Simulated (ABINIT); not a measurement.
# CrN (P-6m2) in ABINIT: notebook

The runs below take CrN through relaxation of cell and atoms, single point, with LDA+U.

Program: ABINIT 10.8.3 (patched build). These are calculated values, not measurements. Logs are shortened: lines on timing, memory, paths and dates and some standing lists are left out, and cuts for length are marked. The log counts tension as positive stress, the text compression.

**1. Starting point**

The structure is hexagonal, space group P-6m2 (No. 187). The conventional cell has a = 2.672 Å, b = 2.672 Å, c = 2.579 Å, α = 90.00°, β = 90.00°, γ = 120.00°. Around Cr (site symmetry -6m2) lie 6 N at 2.01 Å. N (site symmetry -6m2) is surrounded by 6 Cr at 2.01 Å.

The cell comes from a database or a generator and needn't be the stable form of this composition.

**2. Relaxation of cell and atoms, LDA+U, collinear spin, ferromagnetic start**

run.abi

```
pp_dirpath "./"
pseudos "Cr.LDA_PW-JTH.xml, N.LDA_PW-JTH.xml"

acell 3*1.0 Angstrom
rprim
     2.6717856673     0.0000000000     0.0000000000
    -1.3358928337     2.3138342614     0.0000000000
     0.0000000000     0.0000000000     2.5789430800
ntypat 2
znucl 24 7
natom 2
typat 1 2
chkprim 0
chksymtnons 0
tolsym 1.0e-6
xred
            2/3            1/3            1/2
            1/3            2/3            0.0

ecut 26.0
pawecutdg 48.0
ecutsm 0.5

kptopt 1
ngkpt 8 8 8
nshiftk 1
shiftk 0.0 0.0 0.0

ixc 7

nband 15
occopt 3
tsmear 0.05 eV

nsppol 2
spinat
     0.0000000000     0.0000000000     3.0000000000
     0.0000000000     0.0000000000     0.0000000000

usepawu 1
lpawu 2 -1
upawu 8.0 0.0 eV
jpawu 0.0 0.0 eV

nstep 80
tolvrs 1.0e-10

iomode 3
prteig 0
prtebands 0
prtwf 0
prtden 0

ionmov 2
optcell 2
ntime 50
tolmxf 2.0e-5
dilatmx 1.08
```

Potentials or basis: JTH PAW LDA v2.0.

The run is started by

```console
$ abinit run.abi > log 2>&1
```

run.abo:

```text
.Version 10.8.3 of ABINIT
 Symmetries : space group P-6 m 2 (#187); Bravais hP (primitive hexag.)
================================================================================
 Values of the parameters that define the memory need of the present run
     intxc =       0    ionmov =       2      iscf =      17    lmnmax =      18
     lnmax =       6     mgfft =      27  mpssoang =       3    mqgrid =    3001
     natom =       2  nloc_mem =       2    nspden =       2   nspinor =       1
    nsppol =       2      nsym =      12    n1xccc =       1    ntypat =       2
    occopt =       3   xclevel =       1
       mpw =         871          nfft =       19683          nkpt =          50
 PAW method is used; the additional fine FFT grid is defined by:
   mgfftf=        36    nfftf =     46656
================================================================================
================================================================================

--------------------------------------------------------------------------------
------------- Echo of variables that govern the present computation ------------
--------------------------------------------------------------------------------
 -outvars: echo values of preprocessed input variables --------
            acell      1.8897261259E+00  1.8897261259E+00  1.8897261259E+00 Bohr
              amu      5.19961000E+01  1.40067400E+01
          chkprim           0
      chksymtnons           0
          dilatmx      1.08000000E+00
             ecut      2.60000000E+01 Hartree
           ecutsm      5.00000000E-01 Hartree
           ionmov           2
              ixc           7
         kptrlatt        8    0    0      0    8    0      0    0    8
          kptrlen      3.89879689E+01
            lpawu           2      -1
            natom           2
            nband          15
            ngfft          27      27      27
          ngfftdg          36      36      36
             nkpt          50
           nspden           2
           nsppol           2
            nstep          80
             nsym          12
            ntime          50
           ntypat           2
           occopt           3
          optcell           2
        pawecutdg      4.80000000E+01 Hartree
           prtden           0
        prtebands           0
           prteig           0
            prtwf           0
            rprim      2.6717856673E+00  0.0000000000E+00  0.0000000000E+00
                      -1.3358928337E+00  2.3138342614E+00  0.0000000000E+00
                       0.0000000000E+00  0.0000000000E+00  2.5789430800E+00
          spgroup         187
           spinat      0.0000000000E+00  0.0000000000E+00  3.0000000000E+00
                       0.0000000000E+00  0.0000000000E+00  0.0000000000E+00
           tolmxf      2.00000000E-05
           tolsym      1.00000000E-06
           tolvrs      1.00000000E-10
           tsmear      1.83746611E-03 Hartree
            typat      1  2
            upawu      2.93994577E-01  0.00000000E+00 Hartree
          usepawu           1
           useylm           1
           xangst      1.3358928336E+00  7.7127808713E-01  1.2894715400E+00
                      -3.3333265754E-11  1.5425561743E+00  0.0000000000E+00
            xcart      2.5244715891E+00  1.4575043516E+00  2.4367480578E+00
                      -6.2990743158E-11  2.9150087032E+00  0.0000000000E+00
             xred      6.6666666667E-01  3.3333333333E-01  5.0000000000E-01
                       3.3333333333E-01  6.6666666667E-01  0.0000000000E+00
            znucl       24.00000    7.00000

================================================================================

 chkinp: Checking input parameters for consistency.

================================================================================
== DATASET  1 ==================================================================

--- !DatasetInfo
iteration_state: {dtset: 1, }
dimensions: {natom: 2, nkpt: 50, mband: 15, nsppol: 2, nspinor: 1, nspden: 2, mpw: 871, }
cutoff_energies: {ecut:  26.0, pawecutdg:  48.0, }
electrons: {nelect:   1.90000000E+01, charge:   0.00000000E+00, occopt:   3.00000000E+00, tsmear:   1.83746611E-03, }
meta: {optdriver: 0, ionmov: 2, optcell: 2, iscf: 17, paral_kgb: 0, }
...

 Exchange-correlation functional for the present dataset will be:
  LDA: Perdew-Wang 92 LSD fit to Ceperley-Alder data - ixc=7
  J.P.Perdew and Y.Wang, PRB 45, 13244 (1992)

[... 31 lines left out ...]
 Radius for shape functions =  1.00243812
 Compensation charge density is not taken into account in XC energy/potential

   5.63494921E+02                                ecore*ucvol(ha*bohr**3)
--------------------------------------------------------------------------------

 ******************************************
 DFT+U Method used: FLL
 ******************************************

================================================================================

=== [ionmov= 2] Broyden-Fletcher-Goldfarb-Shanno method (forces)
================================================================================

--- Iteration: ( 1/50) Internal Cycle: (1/1)
--------------------------------------------------------------------------------

---SELF-CONSISTENT-FIELD CONVERGENCE--------------------------------------------
[... 799 lines left out ...]
 Difference of energy with previous step (new-old):
           Absolute (Ha)=-4.19459E-09
           Relative     =-4.30823E-11

 At Broyd/MD step   6, gradients are converged :
  max grad (force/stress) = 4.5220E-07 < tolmxf= 2.0000E-05 ha/bohr (free atoms)

================================================================================

 ----iterations are completed or convergence reached----

 Mean square residual over all n,k,spin=   20.721E-13; max=  30.772E-10
 reduced coordinates (array xred) for    2 atoms
       0.666666666667      0.333333333333      0.500000000000
       0.333333333333      0.666666666667      0.000000000000
 rms dE/dt=  4.3971E-28; max dE/dt=  0.0000E+00; dE/dt below (all hartree)
    1       0.000000000000      0.000000000000      0.000000000000
    2      -0.000000000000      0.000000000000      0.000000000000

 cartesian coordinates (angstrom) at end:
    1      1.44265826808841     0.83291913945825     1.35272437632371
    2     -0.00000000003600     1.66583827891649     0.00000000000000

 cartesian forces (hartree/bohr) at end:
    1     -0.00000000000000    -0.00000000000000    -0.00000000000000
    2      0.00000000000000     0.00000000000000    -0.00000000000000
 frms,max,avg= 6.5845415E-29 9.8768123E-29   0.000E+00  0.000E+00  0.000E+00 h/b

 cartesian forces (eV/Angstrom) at end:
    1     -0.00000000000000    -0.00000000000000    -0.00000000000000
    2      0.00000000000000     0.00000000000000    -0.00000000000000
 frms,max,avg= 3.3859074E-27 5.0788611E-27   0.000E+00  0.000E+00  0.000E+00 e/A
 length scales=  5.452458039995  5.452458040136  5.112557190182 bohr
              =  2.885316536213  2.885316536288  2.705448752647 angstroms
 Fermi (or HOMO) energy (hartree) =   0.34874   Average Vxc (hartree)=  -0.47098
 Magnetization (Bohr magneton)=  3.00000000E+00
 Total spin up =  1.10000000E+01   Total spin down =  8.00000000E+00
 Eigenvalues (hartree) for nkpt=  50  k points, SPIN UP:
 kpt#   1, nband= 15, wtk=  0.00195, kpt=  0.0000  0.0000  0.0000 (reduced coord)
  -2.33983   -1.30227   -1.28992   -1.28992   -0.25115    0.09330    0.12995    0.12995
   0.31279    0.36156    0.36156    0.38929    0.38929    0.49265    0.84239
      occupation numbers for kpt#   1
   1.00000    1.00000    1.00000    1.00000    1.00000    1.00000    1.00000    1.00000
   1.00000    0.00093    0.00093    0.00000    0.00000    0.00000    0.00000
 prteigrs : prtvol=0 or 1, do not print more k-points.

 Eigenvalues (hartree) for nkpt=  50  k points, SPIN DOWN:
 kpt#   1, nband= 15, wtk=  0.00195, kpt=  0.0000  0.0000  0.0000 (reduced coord)
  -2.22164   -1.19867   -1.16836   -1.16836   -0.25217    0.27324    0.27324    0.30416
   0.37656    0.51273    0.51273    0.52325    0.56026    0.56026    0.91684
      occupation numbers for kpt#   1
   1.00000    1.00000    1.00000    1.00000    1.00000    1.00000    1.00000    1.00000
   0.00000    0.00000    0.00000    0.00000    0.00000    0.00000    0.00000
 prteigrs : prtvol=0 or 1, do not print more k-points.

--- !EnergyTerms
iteration_state     : {dtset: 1, itime: 6, icycle: 1, }
comment             : Components of total free energy in Hartree
kinetic             :  2.08965222335149E+01
hartree             :  1.97704558507454E+01
xc                  : -7.26228552289536E+00
Ewald energy        : -7.17900819857673E+01
psp_core            :  4.28091426802010E+00
local_psp           : -5.91191997912128E+01
PAW spherical_terms : -4.13855682944536E+00
internal            : -9.73622317770405E+01
'-kT*entropy'       : -1.18389391848826E-04
total_energy        : -9.73623501664323E+01
total_energy_eV     : -2.64936451619524E+03
...

--- !EnergyTermsDC
iteration_state     : {dtset: 1, itime: 6, icycle: 1, }
comment             : '"Double-counting" decomposition of free energy'
band_energy         : -1.05737639070448E+01
Ewald energy        : -7.17900819857673E+01
psp_core            :  4.28091426802010E+00
xc_dc               : -1.78542555266043E+01
PAW spherical_terms : -1.42504441440559E+00
internal            : -9.73622315658018E+01
'-kT*entropy'       : -1.18389391848826E-04
total_energy_dc     : -9.73623499551937E+01
total_energy_dc_eV  : -2.64936451044715E+03
...

--- !EnergyTermsWithPAWCore
iteration_state     : {dtset: 1, itime: 6, icycle: 1, }
comment             : 'Components of total free energy, including PAW core contributions'
Total energy        : -1.10306261073341E+03
Total energy DC     : -1.10306261052217E+03
Total energy (eV)   : -3.00158627541669E+04
Total energy DC (eV): -3.00158627484188E+04
...

 Cartesian components of stress tensor (hartree/bohr^3)
  sigma(1 1)= -1.08087268E-09  sigma(3 2)=  0.00000000E+00
  sigma(2 2)= -1.08230751E-09  sigma(3 1)=  0.00000000E+00
  sigma(3 3)=  4.52199279E-09  sigma(2 1)=  7.02788609E-13

-Cartesian components of stress tensor (GPa)         [Pressure= -2.3133E-05 GPa]
- sigma(1 1)= -3.18003722E-05  sigma(3 2)=  0.00000000E+00
- sigma(2 2)= -3.18425864E-05  sigma(3 1)=  0.00000000E+00
- sigma(3 3)=  1.33041621E-04  sigma(2 1)=  2.06767547E-08

== END DATASET(S) ==============================================================
================================================================================

 -outvars: echo values of variables after computation  --------
            acell      5.4524580400E+00  5.4524580401E+00  5.1125571902E+00 Bohr
           etotal     -9.7362349955E+01
            fcart     -9.8768122685E-29 -5.7023802221E-29 -0.0000000000E+00
                       9.8768122685E-29  5.7023802221E-29 -0.0000000000E+00
            rprim      1.0000000000E+00  0.0000000000E+00  0.0000000000E+00
                      -5.0000000001E-01  8.6602540378E-01  0.0000000000E+00
                       0.0000000000E+00  0.0000000000E+00  1.0000000000E+00
           strten     -1.0808726830E-09 -1.0823075144E-09  4.5219927872E-09
                       0.0000000000E+00  0.0000000000E+00  7.0278860864E-13
           xangst      1.4426582681E+00  8.3291913946E-01  1.3527243763E+00
                      -3.5997446957E-11  1.6658382789E+00  0.0000000000E+00
             xred      6.6666666667E-01  3.3333333333E-01  5.0000000000E-01
                       3.3333333333E-01  6.6666666667E-01  0.0000000000E+00
 Calculation completed.
```

Run time: 6.1 min. Hardware: 1 thread of Intel Xeon Platinum 8259CL at 2.50GHz (Skylake/Cascade Lake), shared host; peak memory 0.12 GiB.

What came out:

| Property | Result |
| --- | --- |
| Free energy | -2649.3645 eV |
| Relaxed volume | 9.75 Å³/atom |
| Relaxed cell | a = 2.885 Å, b = 2.885 Å, c = 2.705 Å, α = 90.00°, β = 90.00°, γ = 120.00° |
| Space group after relaxing (to 0.05 Å) | P-6m2 (No. 187) |
| Energy gained by relaxing | 334.1 meV/atom |
| Ionic steps | 6 |
| Pressure after relaxing | 0.0 GPa |
| Band gap on the k mesh | none (metal or under the smearing width) |
| Net moment | 3.00 μB per cell |
| Site moments | Cr +3.03; N -0.19 μB |

The path:
```
step  energy change (eV)  largest force (eV/Å)  pressure (GPa)  volume (Å³)
   1              0.0000                0.0000           70.66        15.94
   2             -0.6547                0.0000           -2.36        19.64
   3             -0.6670                0.0000           -0.54        19.53
   4             -0.6681                0.0000            0.09        19.50
   5             -0.6681                0.0000            0.02        19.50
   6             -0.6681                0.0000            0.00        19.51
```

Final structure:
```
Cr N
1.0
     2.88532    0.00000    0.00000
    -1.44266    2.49876    0.00000
     0.00000    0.00000    2.70545
Cr N
1 1
Direct
  0.66667 0.33333 0.50000
  0.33333 0.66667 0.00000
```

The state reached can hang on the start; a lower one may exist.

**3. Single point, LDA+U, collinear spin, ferromagnetic start (cell relaxed)**

run.abi

```
# Pseudopotentials
pp_dirpath "./"
pseudos "Cr.LDA_PW-JTH.xml, N.LDA_PW-JTH.xml"

# Structure
acell 3*1.0
rprim
     5.4524580435     0.0000000000     0.0000000000
    -2.7262290217     4.7219671757     0.0000000000
     0.0000000000     0.0000000000     5.1125571817
ntypat 2
znucl 24 7
natom 2
typat 1 2
xred
     0.6666666700     0.3333333300     0.5000000000
     0.3333333300     0.6666666700     0.0000000000
chkprim 0
chksymtnons 0
tolsym 1.0e-6

# Plane-wave basis
ecut 707.496042 eV
pawecutdg 48.0

# k points
kptopt 1
ngkpt 8 8 8
nshiftk 1
shiftk 0.0 0.0 0.0

# Exchange and correlation
ixc 7

# Bands and occupations
nband 15
occopt 3
tsmear 0.00183747

# Spin
nsppol 2
spinat
     0.0000000000     0.0000000000     3.0000000000
     0.0000000000     0.0000000000     0.0000000000

# DFT+U
usepawu 1
lpawu 2 -1
upawu 8.0 0.0 eV
jpawu 0.0 0.0 eV

# SCF cycle
nstep 100
tolvrs 1.0e-9

# Output
iomode 3
prtwf 0
prteig 0
prtebands 0
enunit 1
prtden 1
prtvha 1
prtvclmb 1
prtpot 1
```

Potentials or basis: JTH PAW LDA v2.0.

The run is started by

```console
$ abinit run.abi > log 2>&1
```

It took 76 s on 1 thread of Intel Xeon Platinum 8259CL at 2.50GHz (Skylake/Cascade Lake), shared host; peak memory 0.11 GiB.

It converged, with:

| Item | Value |
| --- | --- |
| Free energy | -2649.3648 eV |
| Pressure | -0.2 GPa |
| Band gap on the k mesh | none (metal or under the smearing width) |
| Net moment | 3.00 μB per cell |
| Site moments | Cr +3.03; N -0.19 μB |
| Valence electrons inside the program's atomic spheres | Cr 12.01; N 2.54 |

Levels at points of the mesh, in eV from the Fermi level:
Spin up:
```
           k point  band 8  band 9  band 10  band 11  band 12  band 13  band 14  band 15
(0.00, 0.00, 0.00)   -5.95   -0.98     0.35     0.35     1.10     1.10     3.92    13.43
(0.50, 0.00, 0.00)   -3.87   -3.14    -2.57    -1.44     0.09     3.26     7.20    11.26
(0.00, 0.00, 0.50)   -4.91   -2.90    -2.56    -2.56     2.06     2.06     8.67     9.14
(0.50, 0.00, 0.50)   -4.17   -3.78    -3.49    -2.63     1.81     3.86     5.65    10.93
```
Spin down:
```tsv
k point	band 4	band 5	band 6	band 7	band 8	band 9	band 10	band 11	band 12	band 13
(0.00, 0.00, 0.00)	-41.28	-16.35	-2.05	-2.05	-1.21	0.76	4.46	4.46	4.75	5.76
(0.50, 0.00, 0.00)	-41.34	-14.20	-6.81	-2.08	-2.04	0.98	4.11	5.56	5.76	6.14
(0.00, 0.00, 0.50)	-41.25	-14.27	-7.37	-1.53	-1.53	3.69	3.69	4.38	4.38	5.31
(0.50, 0.00, 0.50)	-41.31	-13.44	-5.30	-5.09	-3.12	1.89	4.97	6.16	6.43	6.47
```

Eigenvalues of the final occupation matrices:
```tsv
site	spin	trace	eigenvalues
atom 1	1	3.32	0.33 0.33 0.88 0.88 0.91
atom 1	2	0.31	0.03 0.04 0.04 0.10 0.10
```

Caveat: a cell with one magnetic atom can't hold antiferromagnetic order, which such compounds often take.
